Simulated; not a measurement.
# HBr2 (doublet): one geometry, many settings at distance Br1–H2 along a hydrogen transfer = 1.772 Å

Aim: run HBr2 (doublet) at one geometry under a spread of methods and options, and see what each costs and gives.

Computed with an electronic-structure code, Gaussian basis. Level: the settings change from run to run.

17 further runs of the same task are left out: 1 for a mislabelled method, 15 that didn't finish, 1 set aside as unsound or not needed.

## Step 1: The system

The geometry derives from fragments relaxed apart (PBE0/def2-TZVP) and kept rigid, so it is no stationary point. A hydrogen atom is moved between rigid fragments. No spin-orbit coupling is included. The filled d shell of Br may be among the frozen orbitals whatever the setting's name suggests; the logs give the count.

3 atoms, charge 0, spin multiplicity 2.

Atoms are counted from 1 here; the program's logs count them from 0.

Bond lengths: Br1–H2 1.772 Å.

## Step 2: MP2 on ROHF/STO-3G

in.yaml

```yaml
crystal:
  periodic: [false, false, false]
  atoms:
    - {symbol: Br, position_ang: [0.000000, 0.000000, -1.847333]}
    - {symbol: H, position_ang: [0.000000, 0.000000, -0.075333]}
    - {symbol: Br, position_ang: [0.000000, 0.000000, 1.922667]}
basis:
  gaussian: {orbitals: STO-3G}
magnetization: {spin_polarized: false, initial_magnetization: 1}
correlation: {method: mp2, electrons: outside_noble_gas}
scf: {lower_state_search: off}
output: {forces: true}
```

The run is started by

```
> dft run in.yaml --threads 1 --pin off --events-out ev --progress --plain --max-ram 2393MiB
```

The log of the run:

```text
Functional definition: HF
  name "HF"
  cite "Fock, Z. Phys. 61, 126 (1930) doi:10.1007/BF01340294"
  parent pbe
  exchange = exact_x
  correlation = 0
these checks for a lower state are left out or cut short: starts, cluster_reference, orbital_swaps, neighbouring_geometries, increment
359 factors; integrals over basis functions are off by at most 8.6e-6 eV
mean field evaluation 1: about -138499.7215 eV, gradient 1.2e1 eV
mean field evaluation 2: about -138499.7259 eV, gradient 1.2e1 eV
mean field evaluation 4: about -138500.7945 eV, gradient 8.8e-1 eV
mean field evaluation 8: about -138500.8266 eV, gradient 3.6e-5 eV
mean field evaluation 16: about -138500.9441 eV, gradient 4.7e-2 eV
mean field -138500.94666958 eV, -5089.8159107936 hartree, gradient 1.7e-6 eV, S^2 0.750000; 1 other end points of the search recorded, 0 dependent functions left out
28 core orbitals not correlated: weight in the atoms' cores, before any rotation towards them, 1.000 or more for the frozen orbitals, at most 0.000 for the correlated occupied ones
reference -138500.94666958 eV, -5089.8159107936 hartree; 8, 7 occupied and 1, 2 virtual orbitals, 359 factors
second order -0.52550437 eV of doubles, -0.00323406 eV of singles
the calculation of the forces begins
Total energy: -138501.47540801 eV, -5089.8353415727 hartree
Atom 0 at     0.000000     0.000000    -1.847333 Å, force    -0.000000    -0.000000     4.800018 eV/Å
Atom 1 at     0.000000     0.000000    -0.075333 Å, force     0.000000     0.000000    -5.403366 eV/Å
Atom 2 at     0.000000     0.000000     1.922667 Å, force    -0.000000    -0.000000     0.603348 eV/Å
Dipole moment:    -0.000000     0.000000     0.744151 e Å
Checks for a lower state left out: starts, cluster_reference, orbital_swaps, neighbouring_geometries, increment
```

It took 0.84 s on 1 thread of Arm Neoverse V1, shared host.

## Step 3: NEVPT2(3,8)/cc-pVDZ

in.yaml

```yaml
crystal:
  periodic: [false, false, false]
  atoms:
    - {symbol: Br, position_ang: [0.000000, 0.000000, -1.847333]}
    - {symbol: H, position_ang: [0.000000, 0.000000, -0.075333]}
    - {symbol: Br, position_ang: [0.000000, 0.000000, 1.922667]}
basis:
  gaussian: {orbitals: cc-pVDZ, point_charges: [{charge: 0.50, position_ang: [3.753, -0.840, 0.401]}]}
magnetization: {spin_polarized: false, initial_magnetization: 1}
correlation: {method: sc_nevpt2, electrons: outside_noble_gas, active_space: {window: {electrons: 3, orbitals: 8}}}
scf: {lower_state_search: off}
```

Same command.

The log of the run (excerpt; [...] marks lines left out):

```text
Functional definition: HF
  name "HF"
  cite "Fock, Z. Phys. 61, 126 (1930) doi:10.1007/BF01340294"
  parent pbe
[...]
678 factors; integrals over basis functions are off by at most 1.6e-3 eV
[...]
mean field -140010.45210640 eV, -5145.2892124171 hartree, gradient 1.7e-6 eV, S^2 0.750000; 0 other end points of the search recorded, 0 dependent functions left out
reference -140010.45210640 eV, -5145.2892124171 hartree; 36, 35 occupied and 23, 24 virtual orbitals, 678 factors
state -140011.23941899 eV, -5145.3181456213 hartree
state -140011.23941899 eV, -5145.3181456213 hartree; corrected -140016.72865150 eV, -5145.5198711953 hartree
Total energy: -140016.72865150 eV, -5145.5198711953 hartree
Checks for a lower state left out: stability, starts, cluster_reference, orbital_swaps, neighbouring_geometries, increment
```

Run time: 15 s. Hardware: 1 thread of Arm Neoverse V1, shared host.

From the report: 224 determinants; active occupations 1.94, 1.00, 0.05, 0.00, 0.00, 0.00, 0.00, 0.00.

## Step 4: CCSDT on UHF/cc-pVDZ

in.yaml

```yaml
crystal:
  periodic: [false, false, false]
  atoms:
    - {symbol: Br, position_ang: [0.000000, 0.000000, -1.847333]}
    - {symbol: H, position_ang: [0.000000, 0.000000, -0.075333]}
    - {symbol: Br, position_ang: [0.000000, 0.000000, 1.922667]}
basis:
  gaussian: {orbitals: cc-pVDZ}
magnetization: {spin_polarized: true, initial_magnetization: 1}
correlation: {method: ccsdt, electrons: outside_noble_gas, diis_vectors: 4}
```

The command is unchanged.

The log of the run (excerpt; [...] marks lines left out):

```text
Functional definition: HF
  name "HF"
  cite "Fock, Z. Phys. 61, 126 (1930) doi:10.1007/BF01340294"
  parent pbe
[...]
1096 factors; integrals over basis functions are off by at most 2.7e-7 eV
[...]
mean field -140010.58362338 eV, -5145.2940455772 hartree, gradient 1.4e-6 eV, S^2 0.872349; 13 other end points of the search recorded, 0 dependent functions left out
determinant -140010.58362338 eV, -5145.2940455772 hartree, with singles and doubles -140017.57901119 eV, -5145.5511213376 hartree
determinant -140010.54942750 eV, -5145.2927889017 hartree, with singles and doubles -140017.51523110 eV, -5145.5487774622 hartree
determinant -140009.63404836 eV, -5145.2591493387 hartree, with singles and doubles -140016.65291618 eV, -5145.5170879734 hartree
determinant -140008.94726250 eV, -5145.2339104239 hartree, with singles and doubles -140016.59745120 eV, -5145.5150496733 hartree
determinant -140010.58362338 eV, -5145.2940455772 hartree, with singles and doubles -140017.57941908 eV, -5145.5511363272 hartree
determinant -140010.54942750 eV, -5145.2927889017 hartree, with singles and doubles -140017.51604030 eV, -5145.5488071998 hartree
28 core orbitals not correlated: weight in the atoms' cores, before any rotation towards them, 1.000 or more for the frozen orbitals, at most 0.000 for the correlated occupied ones
reference -140010.58362338 eV, -5145.2940455772 hartree; 8, 7 occupied and 23, 24 virtual orbitals, 1096 factors
second order -6.05677636 eV of doubles, -0.00000000 eV of singles
cycle   1  -6.68918170 eV  change   -6.3e-1 eV  update   7.0e-2
[...]
cycle  19  -7.14031779 eV  change   -4.9e-7 eV  update   1.6e-6
Total energy: -140017.72394117 eV, -5145.5564474159 hartree
```

It took 26 s on 1 thread of Arm Neoverse V1, shared host.

From the report: ⟨S²⟩ of the determinant 0.872 (pure doublet: 0.75); correlation -7.1403 eV; T1 0.023; largest double amplitude 0.13.

## Step 5: The runs in one table

Where basis and cores are those of an earlier UCCSDT(Q)/cc-pVDZ run (-140017.7377 eV), and the state is the same kind, the miss against it is given.

| level | correlated | functions | energy (eV) | from UCCSDT(Q) (meV) | time |
| --- | --- | --- | --- | --- | --- |
| MP2 on ROHF/STO-3G | outside noble gas | 37 | -138501.4754 |  | 0.84 s |
| NEVPT2(3,8)/cc-pVDZ (beside a point charge) | outside noble gas | 59 | -140016.7287 |  | 15 s |
| CCSDT on UHF/cc-pVDZ | outside noble gas | 59 | -140017.7239 | 13.8 | 26 s |

## Step 6: Outcome

| quantity | value |
| --- | --- |
| runs | 3 |
| quickest | MP2 on ROHF/STO-3G, 0.84 s |
| slowest | CCSDT on UHF/cc-pVDZ, 26 s |

**Reading.** Total energies in different bases, with other cores or another treatment of relativity can't be set against each other. CCSDT on UHF/cc-pVDZ took 31 times as long as MP2 on ROHF/STO-3G; the jobs differ in more than the method.
